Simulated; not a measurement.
# C2H4SSi: a spread of methods and bases, part 2 of 2

Gaussian basis; the settings change from run to run. The steps go on from the part before.

## Step 7: SVWN5/6-31G*

This run has high accuracy.

The input, in.yaml:

```yaml
crystal:
  periodic: [false, false, false]
  atoms:
    - {symbol: C, position_ang: [2.057261, 1.117593, 0.061528]}
    - {symbol: C, position_ang: [1.392362, 0.167774, 0.387945]}
    - {symbol: S, position_ang: [0.498418, -1.173926, 0.865310]}
    - {symbol: Si, position_ang: [-1.325018, -0.606223, -0.132703]}
    - {symbol: H, position_ang: [2.646286, 1.955975, -0.225797]}
    - {symbol: H, position_ang: [-1.810822, 0.686152, 0.404281]}
    - {symbol: H, position_ang: [-1.088749, -0.503642, -1.591550]}
    - {symbol: H, position_ang: [-2.277738, -1.701005, 0.175286]}
basis:
  gaussian: {orbitals: "6-31G*"}
hamiltonian: {xc: {name: SVWN5}}
accuracy: high
```

Command:

```console
$ dft run in.yaml --threads 2 --pin off --events-out ev --progress --plain --max-ram 4352MiB
```

Log:

```text
Functional definition: SVWN5
  name "SVWN5"
  cite "Dirac, Proc. Camb. Phil. Soc. 26, 376 (1930) doi:10.1017/S0305004100016108"
  cite "Slater, Phys. Rev. 81, 385 (1951) doi:10.1103/PhysRev.81.385"
  cite "Vosko, Wilk & Nusair, Can. J. Phys. 58, 1200 (1980) doi:10.1139/p80-159"
  exchange = slater_x
  correlation = vwn5_c
1619 factors; integrals over basis functions are off by at most 3.1e-9 eV
mean field evaluation 1: about -20754.7413 eV, gradient 4.6e1 eV
mean field evaluation 2: about -20742.7331 eV, gradient 7.7e1 eV
mean field evaluation 4: about -20759.7447 eV, gradient 1.7e1 eV
mean field evaluation 8: about -20760.3850 eV, gradient 1.5e-1 eV
mean field evaluation 16: about -20760.3851 eV, gradient 4.9e-6 eV
mean field -20760.38508898 eV, -762.9300801255 hartree, gradient 5.9e-8 eV, S^2 0.000000; 0 other end points of the search recorded, 0 dependent functions left out
reference -20760.38509215 eV, -762.9300802422 hartree; 23, 23 occupied and 53, 53 virtual orbitals, 1619 factors
Total energy: -20760.38509215 eV, -762.9300802422 hartree
```

Run time: 2 s. Hardware: 2 threads of Arm Neoverse V1, shared host.

## Step 8: r2SCANh/cc-pVDZ

This run has relativity set to none.

Edit in.yaml of step 7 so:

```diff
@@ -12,4 +12,4 @@
 basis:
-  gaussian: {orbitals: "6-31G*"}
-hamiltonian: {xc: {name: SVWN5}}
-accuracy: high
+  gaussian: {orbitals: cc-pVDZ}
+hamiltonian: {xc: {name: r2SCANh}, pseudopotentials: {relativity: none}}
+output: {forces: true}
```

Launched as before.

Log, shortened:

```text
Functional definition: r2SCANh
  name "r2SCANh"
  cite "Bursch, Neugebauer, Ehlert & Grimme, J. Chem. Phys. 156, 134105 (2022) doi:10.1063/5.0086040"
  cite "Furness, Kaplan, Ning, Perdew & Sun, J. Phys. Chem. Lett. 11, 8208 (2020) doi:10.1021/acs.jpclett.0c02405"
  cite "Furness, Kaplan, Ning, Perdew & Sun, J. Phys. Chem. Lett. 11, 9248 (2020) doi:10.1021/acs.jpclett.0c03077"
  parent r2scan
[...]
815 factors; integrals over basis functions are off by at most 1.1e-3 eV
[...]
mean field -20847.34800223 eV, -766.1259082419 hartree, gradient 6.5e-5 eV, S^2 0.000000; 0 other end points of the search recorded, 0 dependent functions left out
[...]
reference -20847.34801102 eV, -766.1259085649 hartree; 23, 23 occupied and 61, 61 virtual orbitals, 815 factors
Total energy: -20847.34801102 eV, -766.1259085649 hartree
Atom 0 at     2.057261     1.117593     0.061528 Å, force     0.596304     0.849592    -0.291326 eV/Å
Atom 1 at     1.392362     0.167774     0.387945 Å, force    -0.471700    -0.696221     0.244939 eV/Å
Atom 2 at     0.498418    -1.173926     0.865310 Å, force     0.079216    -0.441754     0.292183 eV/Å
Atom 3 at    -1.325018    -0.606223    -0.132703 Å, force    -0.228595     0.044736    -0.109418 eV/Å
Atom 4 at     2.646286     1.955975    -0.225797 Å, force     0.144554     0.208093    -0.071904 eV/Å
Atom 5 at    -1.810822     0.686152     0.404281 Å, force    -0.047779     0.146768     0.066763 eV/Å
Atom 6 at    -1.088749    -0.503642    -1.591550 Å, force     0.035666     0.009089    -0.164077 eV/Å
Atom 7 at    -2.277738    -1.701005     0.175286 Å, force    -0.107666    -0.120302     0.032840 eV/Å
Dipole moment:    -0.210683     0.108889    -0.141151 e Å
```

It took 3.9 s on 2 threads of Arm Neoverse V1, shared host.

Largest force 1.078 eV/Å, dipole 1.33 D.

## Step 9: CAM-B3LYP/pcseg-2

Options: multiplicity 3, atoms shaken by 0.15 Å, D3(BJ) dispersion, relativity set to none.

The input, in.yaml:

```yaml
crystal:
  periodic: [false, false, false]
  atoms:
    - {symbol: C, position_ang: [2.069745, 1.101490, 0.190045]}
    - {symbol: C, position_ang: [1.430033, 0.291304, 0.447253]}
    - {symbol: S, position_ang: [0.524465, -1.126080, 0.830028]}
    - {symbol: Si, position_ang: [-1.234972, -0.392797, 0.011815]}
    - {symbol: H, position_ang: [2.743643, 1.855706, -0.285767]}
    - {symbol: H, position_ang: [-1.912960, 0.808486, 0.326556]}
    - {symbol: H, position_ang: [-1.329946, -0.791076, -1.464212]}
    - {symbol: H, position_ang: [-2.407008, -1.629264, 0.209722]}
basis:
  gaussian: {orbitals: pcseg-2}
magnetization: {spin_polarized: true, initial_magnetization: 2}
hamiltonian: {xc: {name: CAM-B3LYP}, dispersion: d3bj, pseudopotentials: {relativity: none}}
output: {forces: true}
```

Launched as before.

Log, shortened:

```text
Functional definition: CAM-B3LYP
  name "CAM-B3LYP"
  cite "Yanai, Tew & Handy, Chem. Phys. Lett. 393, 51 (2004) doi:10.1016/j.cplett.2004.06.011"
  cite "Iikura, Tsuneda, Yanai & Hirao, J. Chem. Phys. 115, 3540 (2001) doi:10.1063/1.1383587"
  cite "Becke, Phys. Rev. A 38, 3098 (1988) doi:10.1103/PhysRevA.38.3098"
  cite "Lee, Yang & Parr, Phys. Rev. B 37, 785 (1988) doi:10.1103/PhysRevB.37.785"
  cite "Vosko, Wilk & Nusair, Can. J. Phys. 58, 1200 (1980) doi:10.1139/p80-159"
[...]
  # Exact exchange under (alpha + beta erf(omega r))/r, Becke's under what is left of 1/r.
[...]
1066 factors; their error is unknown
257 factors; integrals over basis functions are off by at most 1.6e-5 eV
[...]
mean field -20843.70778075 eV, -765.9921325700 hartree, gradient 1.3e-6 eV, S^2 2.013636; 6 other end points of the search recorded, 0 dependent functions left out
[...]
reference -20843.70792173 eV, -765.9921377510 hartree; 24, 22 occupied and 160, 162 virtual orbitals, 1066 factors
Total energy: -20843.87614182 eV, -765.9983197251 hartree
Atom 0 at     2.069745     1.101490     0.190045 Å, force    14.395380    17.803303    -6.913118 eV/Å
Atom 1 at     1.430033     0.291304     0.447253 Å, force   -13.421942   -17.342979     6.235386 eV/Å
Atom 2 at     0.524465    -1.126080     0.830028 Å, force     3.925229    -1.438094     1.207255 eV/Å
Atom 3 at    -1.234972    -0.392797     0.011815 Å, force    -4.554580    -1.448949    -2.489533 eV/Å
Atom 4 at     2.743643     1.855706    -0.285767 Å, force    -1.156826    -1.070447     1.154918 eV/Å
Atom 5 at    -1.912960     0.808486     0.326556 Å, force    -1.325898     1.578101     0.122845 eV/Å
Atom 6 at    -1.329946    -0.791076    -1.464212 Å, force     0.364157     0.380725     0.061234 eV/Å
Atom 7 at    -2.407008    -1.629264     0.209722 Å, force     1.774480     1.538341     0.621013 eV/Å
Dipole moment:     0.625839     0.261502     0.034040 e Å
```

Run time: 34 s. Hardware: 2 threads of Arm Neoverse V1, shared host; peak memory 0.74 GiB.

Largest force 23.916 eV/Å, dipole 3.26 D, ⟨S²⟩ 2.014.

## Step 10: revPBE/aug-pcseg-2

Set apart from the defaults: finite nuclei.

The input, in.yaml:

```yaml
crystal:
  periodic: [false, false, false]
  atoms:
    - {symbol: C, position_ang: [2.057261, 1.117593, 0.061528]}
    - {symbol: C, position_ang: [1.392362, 0.167774, 0.387945]}
    - {symbol: S, position_ang: [0.498418, -1.173926, 0.865310]}
    - {symbol: Si, position_ang: [-1.325018, -0.606223, -0.132703]}
    - {symbol: H, position_ang: [2.646286, 1.955975, -0.225797]}
    - {symbol: H, position_ang: [-1.810822, 0.686152, 0.404281]}
    - {symbol: H, position_ang: [-1.088749, -0.503642, -1.591550]}
    - {symbol: H, position_ang: [-2.277738, -1.701005, 0.175286]}
basis:
  gaussian: {orbitals: aug-pcseg-2, nuclear_model: gaussian}
hamiltonian: {xc: {name: revPBE}}
output: {forces: true}
```

Launched as before.

Log, shortened:

```text
Functional definition: revPBE
  name "revPBE"
  cite "Zhang & Yang, Phys. Rev. Lett. 80, 890 (1998) doi:10.1103/PhysRevLett.80.890"
  cite "Perdew, Burke & Ernzerhof, Phys. Rev. Lett. 77, 3865 (1996) doi:10.1103/PhysRevLett.77.3865"
[...]
1308 factors; their error is unknown
[...]
mean field -20848.10489628 eV, -766.1537235851 hartree, gradient 3.1e-5 eV, S^2 0.000000; 0 other end points of the search recorded, 0 dependent functions left out
[...]
reference -20848.10498360 eV, -766.1537267943 hartree; 23, 23 occupied and 261, 261 virtual orbitals, 1308 factors
Total energy: -20848.10498360 eV, -766.1537267943 hartree
Atom 0 at     2.057261     1.117593     0.061528 Å, force     0.688412     0.962985    -0.325688 eV/Å
Atom 1 at     1.392362     0.167774     0.387945 Å, force    -0.542617    -0.818544     0.292288 eV/Å
Atom 2 at     0.498418    -1.173926     0.865310 Å, force     0.098259    -0.386082     0.265856 eV/Å
Atom 3 at    -1.325018    -0.606223    -0.132703 Å, force    -0.161042     0.020663    -0.070627 eV/Å
Atom 4 at     2.646286     1.955975    -0.225797 Å, force     0.125628     0.174361    -0.058620 eV/Å
Atom 5 at    -1.810822     0.686152     0.404281 Å, force    -0.083641     0.171936     0.062554 eV/Å
Atom 6 at    -1.088749    -0.503642    -1.591550 Å, force     0.011364     0.015198    -0.200271 eV/Å
Atom 7 at    -2.277738    -1.701005     0.175286 Å, force    -0.136363    -0.140517     0.034509 eV/Å
Dipole moment:    -0.179044     0.084210    -0.114990 e Å
```

Wall time 8 s (2 threads of Arm Neoverse V1, shared host); peak memory 0.38 GiB.

Largest force 1.228 eV/Å, dipole 1.10 D.

## Step 11: The runs in one table

```
             level  charge  multiplicity  geometry  functions  energy (eV)   time
revPBE0/def2-TZVPD       0             1    shaken        199   -20847.958  5.5 s
   SVWN5/def2-TZVP       0             1   relaxed        160   -20763.171  1.3 s
   wB97X/def2-SVPD       0             1    shaken        123   -20837.356   31 s
  r2SCAN/def2-SVPD       0             1    shaken        123   -20835.958    8 s
   r2SCAN0/cc-pVTZ       0             1    shaken        184   -20848.265    6 s
      SVWN5/6-31G*       0             1   relaxed         76   -20760.385    2 s
   r2SCANh/cc-pVDZ       0             1   relaxed         84   -20847.348  3.9 s
 CAM-B3LYP/pcseg-2       0             3    shaken        184   -20843.876   34 s
revPBE/aug-pcseg-2       0             1   relaxed        284   -20848.105    8 s
```

## Step 12: Outcome

What follows sums up all 2 parts.

| quantity | value |
| --- | --- |
| runs | 9 |
| quickest | SVWN5/def2-TZVP, 1.3 s |
| slowest | CAM-B3LYP/pcseg-2, 34 s |
| spread of total energies, same state and geometry | 87.7 eV |
| dipole, same state and geometry | 1.10 to 1.33 D |

**Reading.** CAM-B3LYP/pcseg-2 took 26 times as long as SVWN5/def2-TZVP. The jobs differ in tasks and options as well as level. Total energies at one charge and spin differ by 88 eV between levels, so only differences within one level mean anything. At the PBE0-D4/def2-TZVP geometry and in the same state, runs without warnings or point charges leave forces up to 1.23 eV/Å (revPBE/aug-pcseg-2), against 30.4 eV/Å where the atoms were moved. At that geometry and state the dipole changes by 21 % between the lowest and highest value.
